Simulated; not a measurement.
# HgTe (P3_221): convergence test of the k-point mesh in Python

How fine a k-point mesh does HgTe (P3_221) need? Wanted for HgTe (P3_221): a convergence test of the k-point mesh.

Program: an electronic-structure code through its Python package. Level of theory: DFT PBEsol, plane waves, PAW. These are calculated values, not measurements.

## Step 1: Starting point

Symmetry: P3_221, No. 154, trigonal system. Conventional cell: a = 4.663 Å, b = 4.663 Å, c = 10.408 Å, α = 90.00°, β = 90.00°, γ = 120.00°. Hg (site symmetry 2) has 2 Te at 2.72 Å as nearest neighbours. Te (site symmetry 2) has 2 Hg at 2.72 Å as nearest neighbours.

The script holds or builds the structure itself.

## Step 2: Script

Input file kconv.py:

```python
# -*- coding: utf-8 -*-
'''Convergence of HgTe with the k-point mesh.'''

import csv
import warnings

import dft


def main():
    warnings.simplefilter('ignore', dft.DeckWarning)

    structure = (
        dft.Lattice.of((4.662926, 0.0, 0.0), (-2.331463, 4.038212, 0.0), (0.0, 0.0, 10.408003))
        .atom('Hg', (0.688319, 0.688319, 0.0))
        .atom('Hg', (0.311681, 0.0, 2 / 3))
        .atom('Hg', (0.0, 0.311681, 1 / 3))
        .atom('Te', (0.513717, 0.513717, 0.5))
        .atom('Te', (0.486283, 0.0, 1 / 6))
        .atom('Te', (0.0, 0.486283, 5 / 6))
    )

    setup = (
        structure.calculation()
        .functional('pbesol')
        .occupations('fixed')
        .stress()
    )

    rows = []
    for value in [(3, 3, 1), (6, 6, 2), (6, 6, 4), (12, 12, 4)]:
        report = setup.kpoints(mesh=value).run().report
        rows.append((value, report['free_energy_ev'] / len(report['lattice']['sites']), report['n_iterations'], sum(report['stress_gpa'][i][i] for i in range(3)) / 3, report['n_kpoints']))

    with open('kconv.csv', 'w', newline='') as handle:
        writer = csv.writer(handle)
        writer.writerow(['mesh', 'F/atom (eV)', 'iterations', 'P (GPa)', 'k-points'])
        writer.writerows([round(v, 5) if isinstance(v, float) else v for v in row] for row in rows)

    # differences from the last row
    for row in rows[:-1]:
        shift = 1000 * (row[1] - rows[-1][1])
        print(f'{row[0]}: {shift:+.2f} meV/atom' + ('  (within 2 meV)' if abs(shift) < 2 else ''))


if __name__ == '__main__':
    main()
```

## Step 3: The calls as engine input

The package turns the script's settings into the engine's input (first run):

```yaml
crystal:
  lattice:
    - [4.662926, 0.0, 0.0]
    - [-2.331463, 4.038212, 0.0]
    - [0.0, 0.0, 10.408003]
  atoms:
    - { symbol: Hg, position: [0.688319, 0.688319, 0.0] }
    - { symbol: Hg, position: [0.311681, 0.0, 0.6666666666666666] }
    - { symbol: Hg, position: [0.0, 0.311681, 0.3333333333333333] }
    - { symbol: Te, position: [0.513717, 0.513717, 0.5] }
    - { symbol: Te, position: [0.486283, 0.0, 0.16666666666666666] }
    - { symbol: Te, position: [0.0, 0.486283, 0.8333333333333334] }
kpoints:
  mp_grid:
    grid: [3, 3, 1]
hamiltonian:
  xc: pbesol
scf:
  occupations:
    method: fixed
output:
  stress: true
```

## Step 4: Launch

The run is started by

```sh
$ python kconv.py
```

Output:

```text
(3, 3, 1): +42.72 meV/atom
(6, 6, 2): +2.10 meV/atom
(6, 6, 4): +0.02 meV/atom  (within 2 meV)
```

It took 76 s on 1 thread of Arm Neoverse V2, shared host; peak memory 0.81 GiB.

File kconv.csv afterwards:

```csv
mesh,F/atom (eV),iterations,P (GPa),k-points
"(3, 3, 1)",-10284.80634,6,-1.1042,3
"(6, 6, 2)",-10284.84697,7,-1.64631,14
"(6, 6, 4)",-10284.84904,7,-1.66309,24
"(12, 12, 4)",-10284.84907,7,-1.66633,69
```

## Step 5: Inputs of later runs

The engine's inputs for the other runs:

Run 2, against run 1:

```diff
@@ -15 +15 @@
-    grid: [3, 3, 1]
+    grid: [6, 6, 2]
```

Run 3, against run 1:

```diff
@@ -15 +15 @@
-    grid: [3, 3, 1]
+    grid: [6, 6, 4]
```

Run 4, against run 1:

```diff
@@ -15 +15 @@
-    grid: [3, 3, 1]
+    grid: [12, 12, 4]
```

## Step 6: The runs side by side

From the records of these 4 runs:

| run | k mesh | energy from run 4 (meV/atom) | pressure (GPa) | gap on the mesh (eV) | SCF cycles | CPU time (s) |
| --- | --- | --- | --- | --- | --- | --- |
| 1 | [3, 3, 1] | 42.72 | -1.10 | 0.80 | 6 | 2.2 |
| 2 | [6, 6, 2] | 2.10 | -1.65 | 0.65 | 7 | 8.9 |
| 3 | [6, 6, 4] | 0.02 | -1.66 | 0.65 | 7 | 16 |
| 4 | [12, 12, 4] | 0.00 | -1.67 | 0.65 | 7 | 48 |

## Step 7: Summary of results

```
                              quantity           value
                         runs compared               4
       last run but one, from the last  +0.02 meV/atom
within 5 meV/atom of the last run from       [6, 6, 2]
```

In words: From 6×6×4 on it stays within 2 meV an atom of the value at 12×12×4; the first row (3×3×1) is off by 42.7 meV and the last but one by 0.02 meV. The pressure moves from -1.10 to -1.67 GPa. The last run costs about 21.6 times the first. Reading the output:
- Pressure is positive in compression.
- Spin-orbit coupling, which matters for elements this heavy, is left out.
- The structure comes from a database of computed cells and needn't be a stable or known phase.
- Shifts are counted from the finest mesh, which is itself no proven limit.
